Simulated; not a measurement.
# YZn: energies, forces and stress near the listed structure

Aim: see how energy, forces, stress and gap of YZn answer to moves of single atoms, further strains and shifts, distortions that keep the symmetry. Nothing is relaxed unless a step says so.

Method: DFT PBE, scalar-relativistic, plane waves, PAW.

## Step 1: Starting point

Symmetry: Fm-3m, No. 225, cubic system. The conventional cell has a = 5.926 Å, b = 5.926 Å, c = 5.926 Å, α = 90.00°, β = 90.00°, γ = 90.00°. Y (site symmetry m-3m) is surrounded by 6 Zn at 2.96 Å. Zn (site symmetry m-3m) is surrounded by 6 Y at 2.96 Å.

Coordinates:

```cif
data_structure
_symmetry_space_group_name_H-M 'P 1'
_symmetry_Int_Tables_number 1
_cell_length_a 4.1903
_cell_length_b 4.1903
_cell_length_c 4.1903
_cell_angle_alpha 60.000
_cell_angle_beta 60.000
_cell_angle_gamma 60.000
_cell_volume 52.03
loop_
_atom_site_label
_atom_site_type_symbol
_atom_site_fract_x
_atom_site_fract_y
_atom_site_fract_z
_atom_site_occupancy
Y1 Y 0.00000 0.00000 0.00000 1
Zn1 Zn 0.50000 0.50000 0.50000 1
```

The structure comes from the Materials Project (structure only).

## Step 2: A change within the space group

Against the listed cell: strain xx, yy, zz, yz, xz, xy = -2.1, -2.1, -2.1, +0.0, +0.0, +0.0 %.

input.yaml reads:

```yaml
crystal:
  lattice:
    - [0.0, 2.9004976042, 2.9004976042]
    - [2.9004976042, 0.0, 2.9004976042]
    - [2.9004976042, 2.9004976042, 0.0]
  atoms:
    - { symbol: "Y", position: [0.0, 0.0, 0.0] }
    - { symbol: Zn, position: [0.5, 0.5, 0.5] }
basis:
  ecutwfc: 420
kpoints:
  mp_grid: { grid: [12, 12, 12] }
hamiltonian:
  xc: pbe
scf:
  occupations: { method: gaussian, width: 0.1 }
output:
  forces: true
  stress: true
  eigenvalues: true
  populations: true
  write_density: true
  write_potential: true
  elf: true
  volumetric_format: npy
```

Launch:

```
$ dft run input.yaml --threads 1 --pin off --max-ram 1331MiB --backend cpu --events-out ev --progress --plain --runs-dir out
```

Standard output:

```text
Warning: RAYON_NUM_THREADS=1 ignored (pool sized by the plan → 1); use --threads N
Engine: dft, x86_64-unknown-linux-gnu
Pseudopotentials: kind: paw
Pseudopotential: Y, paw, valence charge 11, recommended cutoff 420 eV (normal), Y.paw
Pseudopotential: Zn, paw, valence charge 12, recommended cutoff 420 eV (normal), Zn.paw
Functional definition: PBE
  parameter kappa = 0.804
  parameter beta = 0.06672455060314922
  exchange = pbe_x(kappa = kappa, mu = beta*pi^2/3)
  correlation = pbe_c(beta = beta)
Crystal: 2 atoms, lattice volume = 48.803 Å³
Basis set: ecut = 420 eV, 941 PW (Γ), exchange–correlation on 60×60×60 points (8 copies of the dense FFT grid, shifted against one another)
Bands: 16, of which v1, the nominal top of the filled ones, is band 12 counted from 1 (11 counted from 0)
Symmetry: 48 space group operations
Space group: Fm-3m (ITA 225), of the structure as read, at distance tolerance 3.7e-5 Å
k-points: 72 of 1728
Non-local potential: Y, projectors of the file, l = 0: 3, l = 1: 2, l = 2: 2, l = 3: 1
Non-local potential: Zn, projectors of the file, l = 0: 2, l = 1: 2, l = 2: 3, l = 3: 1
PAW form: soft (Blöchl's): semilocal exchange-correlation on the pseudo side does not see the compensation charge
PAW one-centre angular grid: Y, 590 points (default); XC on 64 Gauss nodes
PAW one-centre angular grid: Zn, 590 points (default); XC on 64 Gauss nodes
Initial density: superposition of atomic densities (neutral atoms: chi_scale 0, normalization atom), corrected by the library's trained network
Initial wavefunctions: pseudopotential atomic-orbital guess
Functional: x = pbe(κ = 0.804, μ = 0.2195149727645171), c = pbe(β = 0.06672455060314922)
SCF iter   1: F=—  HF=-7167.857949 eV  |F-HF|=—  |Δ(HF+E_count)|=         —  Δρ=3.27e-3  dr2=4.27e-3  ethr=1.77e-3  ⟨swp⟩=5.7  Hψ=5552  notcnv=0
preconditioner: auto → Kerker (q_TF=auto, 2.407 Å⁻¹)  [metal: Δε(μ)=0.014 eV  Ē_g=13.167 eV  σ=0.100 eV  W_gap=0.08  n_scr=14 (ndim 8)  ℏωp=24.4 eV  f_vac=0.000  D(μ)=2.10/eV (n_scr^D=14)]
SCF iter   2: F=—  HF=-7167.857066 eV  |F-HF|=—  |Δ(HF+E_count)|=   8.83e-4  Δρ=1.56e-3  dr2=1.35e-3  ethr=1.86e-5  ⟨swp⟩=2.0  Hψ=2128  notcnv=0
SCF iter   3: F=—  HF=-7167.856949 eV  |F-HF|=—  |Δ(HF+E_count)|=   1.17e-4  Δρ=1.24e-3  dr2=7.99e-4  ethr=5.86e-6  ⟨swp⟩=2.0  Hψ=1498  notcnv=0
SCF iter   4: F=—  HF=-7167.856862 eV  |F-HF|=—  |Δ(HF+E_count)|=   8.73e-5  Δρ=2.19e-4  dr2=3.17e-5  ethr=3.47e-6  ⟨swp⟩=2.6  Hψ=1779  notcnv=0
SCF iter   5: F=—  HF=-7167.856860 eV  |F-HF|=—  |Δ(HF+E_count)|=   1.48e-6  Δρ=1.28e-4  dr2=6.51e-6  ethr=1.38e-7  ⟨swp⟩=2.1  Hψ=1709  notcnv=0
SCF iter   6: F=—  HF=-7167.856858 eV  |F-HF|=—  |Δ(HF+E_count)|=   2.00e-6  Δρ=2.38e-5  dr2=1.12e-7  ethr=2.83e-8  ⟨swp⟩=2.0  Hψ=1585  notcnv=0
SCF iter   7: F=-7167.856858 eV  HF=-7167.856859 eV  |F-HF|=4.77e-8  |Δ(HF+E_count)|=   7.81e-8  Δρ=1.20e-5  dr2=3.65e-8  ethr=4.35e-10  ⟨swp⟩=7.6  Hψ=6333  notcnv=0
the search or the solves at the SCF's close seem to have found levels that the self-consistency loop had missed (the run counts 1). By its estimate they hold under 1e-12 electrons; where the run keeps them, the occupations were computed again with them
SCF 1 converged in 7 iterations: F = -7167.856858 eV  dr2 = 3.65e-8
SCF converged after 7 iterations
Free energy (F): -7167.856858 eV
Harris-Foulkes:  -7167.856859 eV  (|F-HF|=4.77e-8)
Internal energy: -7167.846286 eV  (E = F + TS)
E sigma→0 (E₀):  -7167.851572 eV
Entropy (-TS):   -0.010573 eV (-5.286 meV/atom)
Fermi energy:    9.369575 eV
--- Per-component energies (eV) ---
  E_band       = -89.441039
  E_kinetic    = 436.263084
  E_local      = -2384.489735  (includes V_loc(G=0)·N_el)
  E_nonlocal   = 657.305835
  E_hartree    = 946.595102
  E_xc         = -311.547166
  E_vxc        = -252.141726  (∫ρ·V_xc dr)
  E_paw        = -4646.945687  (= ΣΔE_a)
  E_vpaw       = -439.560004  (= ΣTr[D̂ρ^β])
  E_aug_tail   = -0.000366  (compensation charges beyond the density's cutoff)
  E_ewald      = -1865.027353
  E_smearing   = -0.010573  (= −TS)
  E_closure    = 0.000000  (closes the sum)
  Σ components = -7167.856858   (vs F -7167.856858, Δ=0.00e0)
--- Forces (eV/Å), atoms counted from 1 ---
  atom   1  Y     -0.00000000     0.00000000     0.00000000
  atom   2  Zn     0.00000000    -0.00000000    -0.00000000
  max |Σ_I F_I| component: 8.27e-29 eV/Å
--- Stress (GPa, compression-positive) ---
        3.609365       0.000000       0.000000
        0.000000       3.609365       0.000000
        0.000000       0.000000       3.609365
  P = ⅓ Tr σ = 3.6094 GPa (36.094 kbar)
--- Band table (eV; the first three rows and the last of 72) ---
  k-point 0: bands = ["-33.3177", "-13.2512", "-13.2512", "-13.2512", "2.0556", "2.0556", "2.1527", "2.1527", "2.1527", "2.7248", "11.0879", "11.0879", "11.0879", "12.1982", "12.1982", "14.5614"]
  k-point 1: bands = ["-33.3169", "-13.2632", "-13.2530", "-13.2530", "2.0644", "2.0644", "2.1545", "2.1584", "2.1584", "2.8384", "10.8372", "11.0884", "11.0884", "11.9253", "11.9253", "14.3088"]
  k-point 2: bands = ["-33.3148", "-13.2956", "-13.2579", "-13.2579", "2.0887", "2.0887", "2.1592", "2.1742", "2.1742", "3.1727", "10.1736", "10.8403", "10.8403", "11.7518", "11.7518", "13.8628"]
  k-point 71: bands = ["-33.3023", "-13.3586", "-13.3586", "-13.3193", "2.0998", "2.1731", "2.1864", "2.1864", "2.2801", "5.5565", "8.7447", "8.7447", "9.3622", "13.2875", "13.2875", "13.5843"]
--- Löwdin populations: 2 sites ---
  site symbol       q [e]
     0      Y     11.4301
     1     Zn     11.1344
  spilling = 0.018934 (of n_electrons = 23.000000)
```

It took 7.2 s on 1 thread of an x86-64 CPU, shared host; peak memory 0.37 GiB.

By site:

```csv
atom,Löwdin electrons
Y1,11.43
Zn2,11.13
```

The Löwdin counts miss 0.44 of the 23 electrons, which the atomic orbitals do not span, so they are no charges.

Axes a, b and c in the maps are those of this run's conventional cell (a, b, c = 5.801, 5.801, 5.801 Å).

Density in a lattice plane of the grid's cell (edges 5.80 and 5.80 Å, at 0.000 of the third edge), which holds Y and Zn.

Values in e/Å³, 12 rows by 12 columns:
```
 3.23  2.05  0.37  0.15  0.27  1.47  5.99  1.48  0.28  0.15  0.37  2.05
 0.64  0.37  0.13  0.11  0.15  0.27  0.40  0.28  0.15  0.10  0.13  0.37
 0.18  0.15  0.11  0.10  0.11  0.15  0.18  0.15  0.10  0.09  0.10  0.15
 0.40  0.27  0.15  0.11  0.13  0.37  0.64  0.37  0.13  0.10  0.15  0.28
 5.99  1.47  0.27  0.15  0.37  2.05  3.23  2.05  0.37  0.15  0.28  1.48
36.88  5.99  0.40  0.18  0.64  3.23  3.11  3.23  0.64  0.18  0.40  5.99
 5.99  1.48  0.28  0.15  0.37  2.05  3.23  2.05  0.37  0.15  0.27  1.47
 0.40  0.28  0.15  0.10  0.13  0.37  0.64  0.37  0.13  0.11  0.15  0.27
 0.18  0.15  0.10  0.09  0.10  0.15  0.18  0.15  0.11  0.10  0.11  0.15
 0.64  0.37  0.13  0.10  0.15  0.28  0.40  0.27  0.15  0.11  0.13  0.37
 3.23  2.05  0.37  0.15  0.28  1.48  5.99  1.47  0.27  0.15  0.37  2.05
 3.11  3.23  0.64  0.18  0.40  5.99 36.88  5.99  0.40  0.18  0.64  3.23
```
Columns run along the first of these edges and rows up along the second, over one cell in 12 and 12 even steps from the bottom left corner. Atoms in the plane (fractional): Y at (0.00, 0.00), Y at (0.50, 0.50), Zn at (0.00, 0.50), Zn at (0.50, 0.00).

ELF in the same plane.

Ten even steps from ' ' (0.00) to '@' (0.86):
```
##%%@@@@++..::----::          ::----::..++@@@@%%
@@@@@@##::..::----::::..  ..::::----::..::##@@@@
####++::....::====----::::::----====::....::++##
..........::--======----------======--::........
::::::::----------::::::::::::::----------::::::
------======--::..................::--======----
::::----====::....::++######++::....::====----::
  ..::::----::..::##@@@@@@@@@@##::..::----::::..
      ::----::..++@@@@%%##%%@@@@++..::----::    
      ::----::..**@@@@**--**@@@@**..::----::    
      ::----::..++@@@@%%##%%@@@@++..::----::    
  ..::::----::..::##@@@@@@@@@@##::..::----::::..
::::----====::....::++######++::....::====----::
------======--::..................::--======----
::::::::----------::::::::::::::----------::::::
..........::--======----------======--::........
####++::....::====----::::::----====::....::++##
@@@@@@##::..::----::::..  ..::::----::..::##@@@@
##%%@@@@++..::----::          ::----::..++@@@@%%
--**@@@@**..::----::          ::----::..**@@@@**
```
Columns run along the first of these edges and rows up along the second, over one cell in 24 and 20 even steps from the bottom left corner. Atoms in the plane (fractional): Y at (0.00, 0.00), Y at (0.50, 0.50), Zn at (0.00, 0.50), Zn at (0.50, 0.00).

Both are smooth fields of the valence electrons: close to the nuclei they are not physical.

Maxima of ELF outside the ion cores: 0.51 between the atoms, 2.3 Å from Zn.

## Step 3: Changing settings: ecutwfc 800 eV, n_extra_bands 2

input.yaml: that of step 2 with these lines changed.

```diff
@@ -9,3 +9,3 @@
 basis:
-  ecutwfc: 420
+  ecutwfc: "800 eV"
 kpoints:
@@ -16,10 +16,6 @@
   occupations: { method: gaussian, width: 0.1 }
+  n_extra_bands: 2
 output:
   forces: true
+  eigenvalues: true
   stress: true
-  eigenvalues: true
-  populations: true
-  write_density: true
-  write_potential: true
-  elf: true
-  volumetric_format: npy
```

Launch:

```
$ dft run input.yaml --threads 1 --pin off --max-ram 1331MiB --backend cpu --events-out ev --progress --plain --runs-dir out
```

Standard output, cut to the lines that bear on the results:

```text
Warning: RAYON_NUM_THREADS=1 ignored (pool sized by the plan → 1); use --threads N
scf.n_extra_bands = 2 over 12 filled bands (N_el = 23.0): the run solves 14 bands
[...]
Pseudopotentials: kind: paw
Pseudopotential: Y, paw, valence charge 11, recommended cutoff 420 eV (normal), Y.paw
Pseudopotential: Zn, paw, valence charge 12, recommended cutoff 420 eV (normal), Zn.paw
Functional definition: PBE
[...]
Crystal: 2 atoms, lattice volume = 48.803 Å³
Basis set: ecut = 800 eV, 2445 PW (Γ), exchange–correlation on 80×80×80 points (8 copies of the dense FFT grid, shifted against one another)
Bands: 14, of which v1, the nominal top of the filled ones, is band 12 counted from 1 (11 counted from 0)
Symmetry: 48 space group operations
Space group: Fm-3m (ITA 225), of the structure as read, at distance tolerance 3.7e-5 Å
k-points: 72 of 1728
[...]
SCF iter   1: F=—  HF=-7167.859255 eV  |F-HF|=—  |Δ(HF+E_count)|=         —  Δρ=3.22e-3  dr2=4.19e-3  ethr=1.77e-3  ⟨swp⟩=5.9  Hψ=6041  notcnv=0
[...]
SCF iter   7: F=-7167.858482 eV  HF=-7167.858482 eV  |F-HF|=8.42e-9  |Δ(HF+E_count)|=   1.94e-7  Δρ=9.64e-6  dr2=2.30e-8  ethr=4.35e-10  ⟨swp⟩=5.9  Hψ=5293  notcnv=0
[...]
SCF converged after 7 iterations
Free energy (F): -7167.858482 eV
[...]
E sigma→0 (E₀):  -7167.853197 eV
Entropy (-TS):   -0.010571 eV (-5.286 meV/atom)
Fermi energy:    9.368928 eV
[...]
--- Forces (eV/Å), atoms counted from 1 ---
  atom   1  Y     -0.00000000     0.00000000     0.00000000
  atom   2  Zn     0.00000000    -0.00000000    -0.00000000
[...]
--- Stress (GPa, compression-positive) ---
        3.608294       0.000000       0.000000
        0.000000       3.608294      -0.000000
       -0.000000       0.000000       3.608294
  P = ⅓ Tr σ = 3.6083 GPa (36.083 kbar)
--- Band table (eV; the first three rows and the last of 72) ---
  k-point 0: bands = ["-33.3182", "-13.2516", "-13.2516", "-13.2516", "2.0531", "2.0531", "2.1502", "2.1502", "2.1502", "2.7245", "11.0871", "11.0871", "11.0871", "12.1972"]
[...]
```

It took 14 s on 1 thread of an x86-64 CPU, shared host; peak memory 0.47 GiB.

```csv
run,ending,energy change,pressure (GPa),gap (eV),force (eV/Å),cycles,time
step 2,converged,0,3.6,0.00,0.00,7,7.2 s
variant,converged,-0.8 meV/atom,3.6,0.00,0.00,7,14 s
```

Changing the cutoff and band count moves the energy by -0.8 meV/atom. More plane waves (800 against 420 eV) lower the energy, so the reference carries about that much basis error.

## Step 4: A distortion that keeps the symmetry

What differs from the listed cell: strain xx, yy, zz, yz, xz, xy = +2.5, +2.5, +2.5, +0.0, +0.0, +0.0 %.

input.yaml reads:

```yaml
crystal:
  lattice:
    - [0.0, 3.0378913114, 3.0378913114]
    - [3.0378913114, 0.0, 3.0378913114]
    - [3.0378913114, 3.0378913114, 0.0]
  atoms:
    - { symbol: "Y", position: [0.0, 0.0, 0.0] }
    - { symbol: Zn, position: [0.5, 0.5, 0.5] }
basis:
  ecutwfc: 420
kpoints:
  mp_grid: { grid: [12, 12, 12] }
hamiltonian:
  xc: pbe
scf:
  occupations: { method: gaussian, width: 0.1 }
output:
  forces: true
  stress: true
  eigenvalues: true
```

Launch:

```
$ dft run input.yaml --threads 1 --pin off --max-ram 1331MiB --backend cpu --events-out ev --progress --plain --runs-dir out
```

Standard output, cut to the lines that bear on the results:

```text
Warning: RAYON_NUM_THREADS=1 ignored (pool sized by the plan → 1); use --threads N
[...]
Pseudopotentials: kind: paw
Pseudopotential: Y, paw, valence charge 11, recommended cutoff 420 eV (normal), Y.paw
Pseudopotential: Zn, paw, valence charge 12, recommended cutoff 420 eV (normal), Zn.paw
Functional definition: PBE
[...]
Crystal: 2 atoms, lattice volume = 56.072 Å³
Basis set: ecut = 420 eV, 1067 PW (Γ), exchange–correlation on 60×60×60 points (8 copies of the dense FFT grid, shifted against one another)
Bands: 16, of which v1, the nominal top of the filled ones, is band 12 counted from 1 (11 counted from 0)
Symmetry: 48 space group operations
Space group: Fm-3m (ITA 225), of the structure as read, at distance tolerance 3.8e-5 Å
k-points: 72 of 1728
[...]
SCF iter   1: F=—  HF=-7167.841152 eV  |F-HF|=—  |Δ(HF+E_count)|=         —  Δρ=2.80e-3  dr2=3.93e-3  ethr=1.77e-3  ⟨swp⟩=5.7  Hψ=5516  notcnv=0
[...]
SCF iter   6: F=-7167.840591 eV  HF=-7167.840591 eV  |F-HF|=3.16e-8  |Δ(HF+E_count)|=   3.00e-7  Δρ=1.23e-5  dr2=6.21e-8  ethr=4.35e-10  ⟨swp⟩=3.6  Hψ=4980  notcnv=0
[...]
SCF converged after 6 iterations
Free energy (F): -7167.840591 eV
[...]
E sigma→0 (E₀):  -7167.834897 eV
Entropy (-TS):   -0.011387 eV (-5.694 meV/atom)
Fermi energy:    7.884845 eV
[...]
--- Forces (eV/Å), atoms counted from 1 ---
  atom   1  Y     -0.00000000     0.00000000    -0.00000000
  atom   2  Zn     0.00000000    -0.00000000    -0.00000000
[...]
--- Stress (GPa, compression-positive) ---
       -3.484855      -0.000000      -0.000000
        0.000000      -3.484855      -0.000000
        0.000000      -0.000000      -3.484855
  P = ⅓ Tr σ = -3.4849 GPa (-34.849 kbar)
--- Band table (eV; the first three rows and the last of 72) ---
  k-point 0: bands = ["-35.3165", "-15.2273", "-15.2273", "-15.2273", "0.7733", "0.7733", "0.8519", "0.8519", "0.8519", "1.6392", "9.3892", "9.3892", "9.3892", "10.2702", "10.2702", "12.5339"]
[...]
```

Wall time 5.1 s (1 thread of an x86-64 CPU, shared host); peak memory 0.38 GiB.

## Step 5: Variant: hubbard.sites [{species: Y, l: d, u_eff: 4.0}], hubbard.double_counting fll, occupations.width 0.01

input.yaml: that of step 4 with these lines changed.

```diff
@@ -14,7 +14,8 @@
   xc: pbe
+  hubbard: { sites: [{ species: "Y", l: d, u_eff: 4.0 }], double_counting: fll }
 scf:
-  occupations: { method: gaussian, width: 0.1 }
+  occupations: { method: gaussian, width: 0.01 }
 output:
   forces: true
+  eigenvalues: true
   stress: true
-  eigenvalues: true
```

Launch:

```
$ dft run input.yaml --threads 1 --pin off --max-ram 1331MiB --backend cpu --events-out ev --progress --plain --runs-dir out
```

Standard output, cut to the lines that bear on the results:

```text
Warning: RAYON_NUM_THREADS=1 ignored (pool sized by the plan → 1); use --threads N
Y: projections on atomic orbitals take those of the free atom [Ar 3d10] 4s2 4p6 4d1 5s2, of charge +0.00 (hamiltonian.pseudopotentials.projection_atoms); the dataset's partial waves leave at most 3.7e-6 of an orbital's norm unspanned inside its sphere
Zn: projections on atomic orbitals take those of the free atom [Ar] 3d10 4s2, of charge +0.00 (hamiltonian.pseudopotentials.projection_atoms); the dataset's partial waves leave at most 6.8e-7 of an orbital's norm unspanned inside its sphere
[...]
Pseudopotentials: kind: paw
Pseudopotential: Y, paw, valence charge 11, recommended cutoff 420 eV (normal), Y.paw
Pseudopotential: Zn, paw, valence charge 12, recommended cutoff 420 eV (normal), Zn.paw
Functional definition: PBE
[...]
Crystal: 2 atoms, lattice volume = 56.072 Å³
[...]
SCF iter   8: F=-7164.450693 eV  HF=-7164.450693 eV  |F-HF|=1.42e-8  |Δ(HF+E_count)|=   1.38e-7  Δρ=6.95e-6  dr2=2.85e-8  ethr=4.35e-10  ⟨swp⟩=5.6  Hψ=5379  notcnv=0
[...]
SCF converged after 8 iterations
Free energy (F): -7164.450693 eV
[...]
E sigma→0 (E₀):  -7164.450583 eV
Entropy (-TS):   -0.000220 eV (-0.110 meV/atom)
Fermi energy:    8.773309 eV
[...]
--- Forces (eV/Å), atoms counted from 1 ---
  atom   1  Y     -0.00000000     0.00000000    -0.00000000
  atom   2  Zn     0.00000000    -0.00000000     0.00000000
[...]
--- Stress (GPa, compression-positive) ---
        1.116375      -0.000000       0.000000
       -0.000000       1.116375      -0.000000
        0.000000       0.000000       1.116375
  P = ⅓ Tr σ = 1.1164 GPa (11.164 kbar)
--- Band table (eV; the first three rows and the last of 72) ---
  k-point 0: bands = ["-35.8563", "-15.7193", "-15.7193", "-15.7193", "1.1688", "1.1688", "1.2436", "1.2436", "1.2436", "1.7102", "10.3892", "10.3892", "10.3892", "11.1742", "11.1742", "12.6545"]
[...]
Occupation matrices written to <dir>
```

Run time: 12 s. Hardware: 1 thread of an x86-64 CPU, shared host; peak memory 0.42 GiB.

```csv
run,ending,energy change,pressure (GPa),gap (eV),force (eV/Å),cycles,time
step 4,converged,0,-3.5,0.00,0.00,6,5.1 s
variant,converged,+1.69 eV/atom (σ→0) (U changed: no physical gain or loss),1.1,0.00,0.00,8,12 s
```

Changing the Hubbard U and smearing moves the energy by +1.69 eV/atom (σ→0 values), and the pressure goes from -3.5 to 1.1 GPa. The U term adds an energy of its own, so the shift says nothing about which run is better. Cost: 8 SCF cycles against 6, 12 s against 5.1 s.

## Step 6: A single atom displaced

Against the listed cell: atom 1 (Y) moved by 0.09 Å.

input.yaml reads:

```yaml
crystal:
  lattice:
    - [0.0, 2.962987, 2.962987]
    - [2.962987, 0.0, 2.962987]
    - [2.962987, 2.962987, 0.0]
  atoms:
    - { symbol: "Y", position: [-0.0140921982, -0.0071903792, -0.0042912777] }
    - { symbol: Zn, position: [0.5, 0.5, 0.5] }
basis:
  ecutwfc: 420
kpoints:
  mp_grid: { grid: [10, 10, 10] }
hamiltonian:
  xc: pbe
scf:
  occupations: { method: gaussian, width: 0.1 }
output:
  forces: true
  stress: true
  eigenvalues: true
```

Launch:

```
$ dft run input.yaml --threads 1 --pin off --max-ram 1331MiB --backend cpu --events-out ev --progress --plain --runs-dir out
```

Standard output, cut to the lines that bear on the results:

```text
Warning: RAYON_NUM_THREADS=1 ignored (pool sized by the plan → 1); use --threads N
[...]
Pseudopotentials: kind: paw
Pseudopotential: Y, paw, valence charge 11, recommended cutoff 420 eV (normal), Y.paw
Pseudopotential: Zn, paw, valence charge 12, recommended cutoff 420 eV (normal), Zn.paw
Functional definition: PBE
[...]
Crystal: 2 atoms, lattice volume = 52.026 Å³
Basis set: ecut = 420 eV, 965 PW (Γ), exchange–correlation on 60×60×60 points (8 copies of the dense FFT grid, shifted against one another)
Bands: 16, of which v1, the nominal top of the filled ones, is band 12 counted from 1 (11 counted from 0)
Symmetry: 1 space group operations
Space group: P1 (ITA 1), of the structure as read, at distance tolerance 3.7e-5 Å
k-points: 504 of 1000 (time reversal used)
[...]
SCF iter   1: F=—  HF=-7167.876628 eV  |F-HF|=—  |Δ(HF+E_count)|=         —  Δρ=2.97e-3  dr2=3.97e-3  ethr=1.77e-3  ⟨swp⟩=5.8  Hψ=39252  notcnv=0
[...]
SCF iter   6: F=-7167.875856 eV  HF=-7167.875856 eV  |F-HF|=1.70e-8  |Δ(HF+E_count)|=   2.05e-7  Δρ=1.18e-5  dr2=4.57e-8  ethr=4.35e-10  ⟨swp⟩=3.6  Hψ=34656  notcnv=0
[...]
SCF converged after 6 iterations
Free energy (F): -7167.875856 eV
[...]
E sigma→0 (E₀):  -7167.870616 eV
Entropy (-TS):   -0.010479 eV (-5.240 meV/atom)
Fermi energy:    8.669984 eV
[...]
--- Forces (eV/Å), atoms counted from 1 ---
  atom   1  Y      0.10399630     0.16766779     0.19486167
  atom   2  Zn    -0.10400653    -0.16768410    -0.19488037
[...]
--- Stress (GPa, compression-positive) ---
       -0.198897      -0.041161      -0.047715
       -0.041161      -0.077046      -0.076580
       -0.047715      -0.076580      -0.008881
  P = ⅓ Tr σ = -0.0949 GPa (-0.949 kbar)
--- Band table (eV; the first three rows and the last of 504) ---
  k-point 0: bands = ["-34.2589", "-14.1839", "-14.1834", "-14.1826", "1.4401", "1.4419", "1.5272", "1.5277", "1.5308", "2.2009", "10.2620", "10.2733", "10.2808", "11.2587", "11.2707", "13.6224"]
[...]
```

Run time: 58 s. Hardware: 1 thread of an x86-64 CPU, shared host; peak memory 0.73 GiB.

Sizes of the forces (eV/Å): Y1 0.28, Zn2 0.28.

(Part 1 of 2 ends here.)
